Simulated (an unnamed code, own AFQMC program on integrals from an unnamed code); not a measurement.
# CH₄Ge (singlet): quantum Monte Carlo beside coupled cluster at distance Ge1–C2 = 4.448 Å, 6-31G, part 2 of 2

unnamed code, Gaussian basis, and an in-house AFQMC program on its integrals; all values are calculated; 6-31G, frozen cores. Earlier steps stand in the parts before.

### 12 CCSD(T) on UHF

in.yaml

```yaml
crystal:
  periodic: [false, false, false]
  atoms:
    - {symbol: Ge, position_ang: [0.000000, -0.039700, 0.765369]}
    - {symbol: C, position_ang: [0.000000, 0.079512, -3.681033]}
    - {symbol: H, position_ang: [0.000000, 1.555393, 0.897373]}
    - {symbol: H, position_ang: [0.000000, -0.913962, -4.129094]}
    - {symbol: H, position_ang: [0.876161, 0.636108, -4.031629]}
    - {symbol: H, position_ang: [-0.876161, 0.636108, -4.031629]}
basis:
  gaussian: {orbitals: 6-31G}
magnetization: {spin_polarized: true, initial_magnetization: 0}
correlation: {method: ccsd_t, electrons: outside_noble_gas, hamiltonian_folder: ham}
```

Launch:

```sh
$ dft run in.yaml --threads 1 --pin off --events-out ev --progress --plain --max-ram 1382MiB
```

The program printed (excerpt; [...] marks lines left out):

```text
Functional definition: HF
  name "HF"
  cite "Fock, Z. Phys. 61, 126 (1930) doi:10.1007/BF01340294"
  parent pbe
[...]
505 factors; integrals over basis functions are off by at most 5.9e-4 eV
[...]
mean field -57554.37877336 eV, -2115.0844081619 hartree, gradient 2.0e-6 eV, S^2 1.011829; 20 other end points of the search recorded, 0 dependent functions left out
determinant -57554.37877336 eV, -2115.0844081619 hartree, with singles and doubles -57558.20477184 eV, -2115.2250110128 hartree
determinant -57554.35290547 eV, -2115.0834575344 hartree, with singles and doubles -57558.18430900 eV, -2115.2242590171 hartree
determinant -57552.08731754 eV, -2115.0001987139 hartree, with singles and doubles -57555.95942789 eV, -2115.1424961445 hartree
determinant -57551.97843680 eV, -2114.9961974205 hartree, with singles and doubles -57556.19077800 eV, -2115.1509981043 hartree
[...]
determinant -57550.88135561 eV, -2114.9558804300 hartree, with singles and doubles -57554.63703929 eV, -2115.0938992598 hartree
determinant -57554.37877336 eV, -2115.0844081619 hartree, with singles and doubles -57558.20521533 eV, -2115.2250273108 hartree
determinant -57554.35290547 eV, -2115.0834575344 hartree, with singles and doubles -57558.18593121 eV, -2115.2243186322 hartree
determinant -57551.12066667 eV, -2114.9646749496 hartree, with singles and doubles -57557.40471318 eV, -2115.1956093993 hartree
15 core orbitals not correlated: weight in the atoms' cores, before any rotation towards them, 0.999 or more for the frozen orbitals, at most 0.000 for the correlated occupied ones
reference -57554.37877336 eV, -2115.0844081619 hartree; 6, 6 occupied and 25, 25 virtual orbitals, 505 factors
second order -2.93964747 eV of doubles, -0.00000000 eV of singles
cycle   1  -3.82644034 eV  change    1.6e-6 eV  update   6.4e-6
perturbative correction -0.04098144 eV, -0.0015060401 hartree
Total energy: -57558.24619514 eV, -2115.2265332908 hartree
```

Run time: 16 s. Hardware: 1 thread of Intel Xeon Platinum 8259CL at 2.50GHz (Skylake/Cascade Lake), shared host.

From the report: ⟨S²⟩ of the determinant 1.012 (pure singlet: 0.00); correlation -3.8674 eV; T1 0.008; largest double amplitude 0.07. The determinant is far from a pure spin state, so its energy mixes those of several spin states (harmless only where they are near-degenerate, as at dissociation).

This run also writes the integrals to the folder ham.

### 13 CCSDT(Q) on UHF

in.yaml, as its differences from that of step 12:

```diff
@@ -12,2 +12,2 @@
 magnetization: {spin_polarized: true, initial_magnetization: 0}
-correlation: {method: ccsd_t, electrons: outside_noble_gas, hamiltonian_folder: ham}
+correlation: {method: ccsdt_q, electrons: outside_noble_gas}
```

Launched as before.

The program printed (excerpt; [...] marks lines left out):

```text
Functional definition: HF
  name "HF"
  cite "Fock, Z. Phys. 61, 126 (1930) doi:10.1007/BF01340294"
  parent pbe
[...]
820 factors; integrals over basis functions are off by at most 6.8e-8 eV
[...]
mean field -57554.37889914 eV, -2115.0844127842 hartree, gradient 3.4e-9 eV, S^2 1.011827; 21 other end points of the search recorded, 0 dependent functions left out
determinant -57554.37889914 eV, -2115.0844127842 hartree, with singles and doubles -57558.20495365 eV, -2115.2250176941 hartree
determinant -57554.35303547 eV, -2115.0834623118 hartree, with singles and doubles -57558.18449297 eV, -2115.2242657779 hartree
determinant -57552.08742571 eV, -2115.0002026887 hartree, with singles and doubles -57555.95951427 eV, -2115.1424993190 hartree
determinant -57551.97860010 eV, -2114.9962034213 hartree, with singles and doubles -57556.19097179 eV, -2115.1510052257 hartree
[...]
determinant -57554.37889914 eV, -2115.0844127842 hartree, with singles and doubles -57558.20539724 eV, -2115.2250339957 hartree
determinant -57554.35303547 eV, -2115.0834623118 hartree, with singles and doubles -57558.18611117 eV, -2115.2243252457 hartree
determinant -57551.12061291 eV, -2114.9646729738 hartree, with singles and doubles -57557.40480297 eV, -2115.1956126991 hartree
15 core orbitals not correlated: weight in the atoms' cores, before any rotation towards them, 0.999 or more for the frozen orbitals, at most 0.000 for the correlated occupied ones
reference -57554.37889914 eV, -2115.0844127842 hartree; 6, 6 occupied and 25, 25 virtual orbitals, 820 factors
second order -2.93974936 eV of doubles, -0.00000000 eV of singles
cycle   1  -3.52284811 eV  change   -5.8e-1 eV  update   6.5e-2
[...]
cycle  58  -3.87730405 eV  change    2.9e-8 eV  update   9.5e-7
perturbative correction -0.00280683 eV, -0.0001031490 hartree
Total energy: -57558.25901001 eV, -2115.2270042287 hartree
```

Run time: 49 s. Hardware: 1 thread of Intel Xeon Platinum 8259CL at 2.50GHz (Skylake/Cascade Lake), shared host; peak memory 0.33 GiB.

From the report: ⟨S²⟩ of the determinant 1.012 (pure singlet: 0.00); correlation -3.8801 eV; T1 0.008; largest double amplitude 0.07. The determinant is far from a pure spin state, so its energy mixes those of several spin states (harmless only where they are near-degenerate, as at dissociation).

### 14 Phaseless AFQMC, CISD trial on UHF

It reads the integrals that the CCSD(T) run on this determinant wrote.

Launch:

```sh
$ afqmc ham --method phaseless --trial cisd --walkers 60 --populations 1 --least-time 40 --time-step 0.005 --steps-per-block 50 --equilibration-blocks 40 --max-blocks 300 --target-error 0.00084 --factor-cut 1e-05 --start spin_pure --seed 8723 --release-times 0.24,0.51,0.99,1.62,2.4 --release-step 0.03 --release-every 4 --taylor-order 6
```

The program printed:

```text
orbitals 31  electrons 6 6  factors 214 of 505
reference energy -2115.08440816 Eh
CCSD correlation -0.14061900 Eh in 18 cycles, weight of the determinant in the CISD state 0.9114
energy of the start -2115.225047 Eh
 block  time / (1/Eh)  mean weight  energy / Eh
     1     0.250  1.0005  -2115.223250
     2     0.500  1.0013  -2115.223031
     3     0.750  0.9997  -2115.224042
     4     1.000  0.9991  -2115.224789
     5     1.250  1.0005  -2115.226644
     6     1.500  0.9983  -2115.225053
     7     1.750  1.0002  -2115.226696
     8     2.000  1.0002  -2115.225692
     9     2.250  1.0001  -2115.225829
    10     2.500  0.9982  -2115.224517
    11     2.750  0.9989  -2115.223389
    16     4.000  0.9994  -2115.225161
    21     5.250  1.0009  -2115.224725
    26     6.500  0.9984  -2115.225251
    31     7.750  1.0010  -2115.226971
    36     9.000  0.9998  -2115.224419
    41    10.250  0.9994  -2115.226647
    46    11.500  0.9998  -2115.224678
    51    12.750  1.0006  -2115.226961
    56    14.000  1.0008  -2115.224797
    61    15.250  1.0012  -2115.228121
    66    16.500  1.0025  -2115.225846
    71    17.750  1.0004  -2115.227207
    76    19.000  0.9997  -2115.224067
    81    20.250  1.0025  -2115.240702
    86    21.500  1.0018  -2115.228849
    91    22.750  0.9994  -2115.225213
    96    24.000  1.0008  -2115.227427
   101    25.250  0.9988  -2115.224263
   106    26.500  0.9986  -2115.225126
   111    27.750  0.9963  -2115.229220
   116    29.000  0.9980  -2115.228146
   121    30.250  1.0010  -2115.228690
   126    31.500  1.0003  -2115.226540
   131    32.750  1.0007  -2115.223392
   136    34.000  1.0002  -2115.225579
   141    35.250  1.0010  -2115.223541
   146    36.500  0.9999  -2115.226676
   151    37.750  0.9996  -2115.227968
   156    39.000  0.9985  -2115.228243
   161    40.250  0.9988  -2115.224920
   166    41.500  1.0011  -2115.224630
   171    42.750  1.0004  -2115.226236
   176    44.000  0.9995  -2115.224503
   181    45.250  0.9956  -2115.228392
   186    46.500  1.0001  -2115.227602
   191    47.750  0.9999  -2115.224973
   196    49.000  0.9996  -2115.226967
blocks merged  error / Eh  count
     1  0.000213  160
     2  0.000271  80
     4  0.000326  40
     8  0.000355  20
    16  0.000449  10
released: time / (1/Eh)  energy / Eh  error  mean overlap
  0.24  -2115.227376  0.000324  0.9913
  0.51  -2115.226560  0.000213  1.0039
  0.99  -2115.226682  0.000238  1.0071
  1.62  -2115.226968  0.000275  0.9981
  2.40  -2115.226857  0.000351  1.0102
energy -2115.226967 +/- 0.000355 Eh
```

Energy -57558.2580 ± 0.0096 eV. Caveats: constraint bias not in the error. The error still grows with block length (0.0089 to 0.0122 eV), so the bar may be too small.

### 15 All levels side by side

On the RHF determinant, counted from CCSDT(Q) (a yardstick, not exact):

```
                                              level  energy (eV)  from CCSDT(Q) (kJ/mol)  statistical error (kJ/mol)
                                                 HF  -57551.1207                  +691.4                                   
                                                MP2  -57556.4040                  +181.6                                   
                                               CCSD  -57557.9244                   +34.9                                   
                                            CCSD(T)  -57558.3974                   -10.7                                   
                                           CCSDT(Q)  -57558.2860                     0.0                                   
Phaseless AFQMC, CISD trial, step 0.005, 60 walkers  -57558.1808                   +10.2                         3.2
```

On the UHF determinant, counted from CCSDT(Q) (a yardstick, not exact):

```
                                              level  energy (eV)  from CCSDT(Q) (kJ/mol)  statistical error (kJ/mol)
                                                 HF  -57554.3788                  +374.4                                     
                                                MP2  -57557.3184                   +90.8                                     
                                               CCSD  -57558.2052                    +5.2                                     
                                            CCSD(T)  -57558.2462                    +1.2                                     
                                           CCSDT(Q)  -57558.2590                     0.0                                     
Phaseless AFQMC, CISD trial, step 0.005, 60 walkers  -57558.2580                    +0.1                         0.9
```

The functionals' totals stand on their own zeros and serve differences with other points: PBE -57595.631 eV; r2SCAN -57604.672 eV; PBE0 -57597.528 eV; B3LYP -57607.649 eV; wB97M-V -57601.974 eV; B2PLYP -57592.756 eV.

### 16 What came out

This closing draws on all 2 parts.

| quantity | value |
| --- | --- |
| CCSD(T) on RHF from CCSDT(Q) | -10.7 kJ/mol |
| Phaseless AFQMC, CISD trial on RHF from CCSDT(Q) | +10.2 ± 3.2 kJ/mol |
| CCSD(T) on UHF from CCSDT(Q) | +1.2 kJ/mol |
| Phaseless AFQMC, CISD trial on UHF from CCSDT(Q) | +0.1 ± 0.9 kJ/mol |

What this shows: On RHF the phaseless walk with the CISD trial lies +10.2 kJ/mol from CCSDT(Q), 3 times its error bar. On UHF the phaseless walk with the CISD trial lies +0.1 kJ/mol from CCSDT(Q), within three error bars. Error bars are statistical and leave out the constraint, the time step and what remains of the start.
